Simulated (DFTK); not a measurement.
This DFTK 0.8.2 run on PbO (Litharge) needs a look.

The input run.jl:

```julia
using DFTK
using PseudoPotentialData
using Unitful, UnitfulAtomic
using LinearAlgebra, Printf
include("save.jl")
disable_threading()

# lattice vectors are the columns
lattice = austrip(1u"Å") * [          3.99            0.0            0.0;
                      0.0           3.99            0.0;
                      0.0            0.0           5.01]
symbols   = [:Pb, :Pb, :O, :O]
positions = [[0.5, 0.0, 0.76],
             [0.0, 0.5, 0.24],
             [0.5, 0.5, 0.0],
             [0.0, 0.0, 0.0]]
pseudopotentials = Dict(:O => "O.upf", :Pb => "Pb.upf")
elements = Dict(s => ElementPsp(s, pseudopotentials; rcut=10.0) for s in unique(symbols))
atoms    = [elements[s] for s in symbols]

build_model(lattice, positions; symmetries=true) =
    model_DFT(lattice, atoms, positions;
              functionals=LDA(),
              temperature=austrip(0.05u"eV"),
              smearing=Smearing.FermiDirac(),
              symmetries)
Ecut  = 45.0  # hartree
kgrid = [5, 5, 4]
tol   = 1e-6
to_GPa = ustrip(uconvert(u"GPa", 1u"hartree/bohr^3"))

model = build_model(lattice, positions)
basis = PlaneWaveBasis(model; Ecut, kgrid)
display(basis)
scfres = self_consistent_field(basis;
                               tol,
                               maxiter=100,
                               nbandsalg=FixedBands(; n_bands_converge=18, n_bands_compute=18))
display(scfres.energies)
@printf "Fermi level: %.6f eV\n" ustrip(auconvert(u"eV", something(scfres.εF, NaN)))
forces = compute_forces_cart(scfres)
println("Forces (eV/Å)")
for (s, f) in zip(symbols, forces)
    @printf "%-3s %12.6f %12.6f %12.6f\n" s ustrip.(auconvert.(u"eV/Å", f))...
end
stress = compute_stresses_cart(scfres)
println("Stress (GPa)")
display(round.(stress * to_GPa; digits=4))
println("Levels at the first k-point (eV): ", round.(ustrip.(auconvert.(u"eV", scfres.eigenvalues[1][1:scfres.n_bands_converge])); digits=4))
save_scf!(scfres; forces, stress)
```

Potentials or basis: SG15 1.2 (PBE).

Launch:

```sh
$ julia --threads=1 run.jl  # save.jl only writes the numbers to a file and isn't shown; printed stress counts tension as positive; times include loading and compiling
```

Output:

```text
PlaneWaveBasis discretization:

    Ecut                 : 45.0 Ha
    fft_size             : (48, 48, 60), 138240 total points
    kgrid                : MonkhorstPack([5, 5, 4])
    num.   red. kpoints  : 100
    num. irred. kpoints  : 18

    Discretized Model(lda_x+lda_c_pw, 3D):
        lattice (in Bohr)    : [7.54001   , 0         , 0         ]
                               [0         , 7.54001   , 0         ]
                               [0         , 0         , 9.46753   ]
        unit cell volume     : 538.25 Bohr³

        atoms                : O₂Pb₂
        atom potentials      : ElementPsp(:Pb, "Pb.upf")
                               ElementPsp(:Pb, "Pb.upf")
                               ElementPsp(:O, "O.upf")
                               ElementPsp(:O, "O.upf")

        num. electrons       : 40
        spin polarization    : none
        temperature          : 0.0018375 Ha
        smearing             : DFTK.Smearing.FermiDirac()

        terms                : Kinetic()
                               AtomicLocal()
                               AtomicNonlocal()
                               Ewald(nothing)
                               PspCorrection()
                               Hartree()
                               Xc(lda_x, lda_c_pw)
                               Entropy()
ERROR: LoadError: Could not obtain required number of electrons by filling every state. Increase n_bands.
Stacktrace:
  [1] error(s::String)
    @ Base error.jl:44
  [2] compute_occupation(basis::PlaneWaveBasis{Float64, Float64, DFTK.CPU, FFTGrid{Float64, Float64, Array{StaticArraysCore.SVector{3, Int64}, 3}, Array{StaticArraysCore.SVector{3, Float64}, 3}}, Vector{Sta ...
    @ DFTK occupation.jl:65
  [3] next_density(ham::Hamiltonian, nbandsalg::FixedBands, fermialg::FermiBisection; eigensolver::Function, ψ::Nothing, eigenvalues::Nothing, occupation::Nothing, kwargs::@Kwargs{miniter::Int64, tol::Float ...
    @ DFTK self_consistent_field.jl:106
  [4] (::DFTK.var"#fixpoint_map#1100"{ScfConvergenceDensity, Int64, χ0Mixing, Float64, typeof(lobpcg_hyper), AdaptiveDiagtol, FixedBands, FermiBisection, AceExx, ScfDefaultCallback, Bool, UInt64, PlaneWaveB ...
    @ DFTK ./none:-1
   [...]
in expression starting at run.jl:35
```

Problem. What happened, and what is wrong with the input?

Solution. The input holds a flaw that was put in on purpose: fewer bands than filled states (n_bands_converge = 18).

Time and hardware: the LDA single point behind this (4 atoms in its input) lasted 18 s of wall time on one thread of Intel Xeon 6975P-C (Granite Rapids). The host was shared with other jobs.
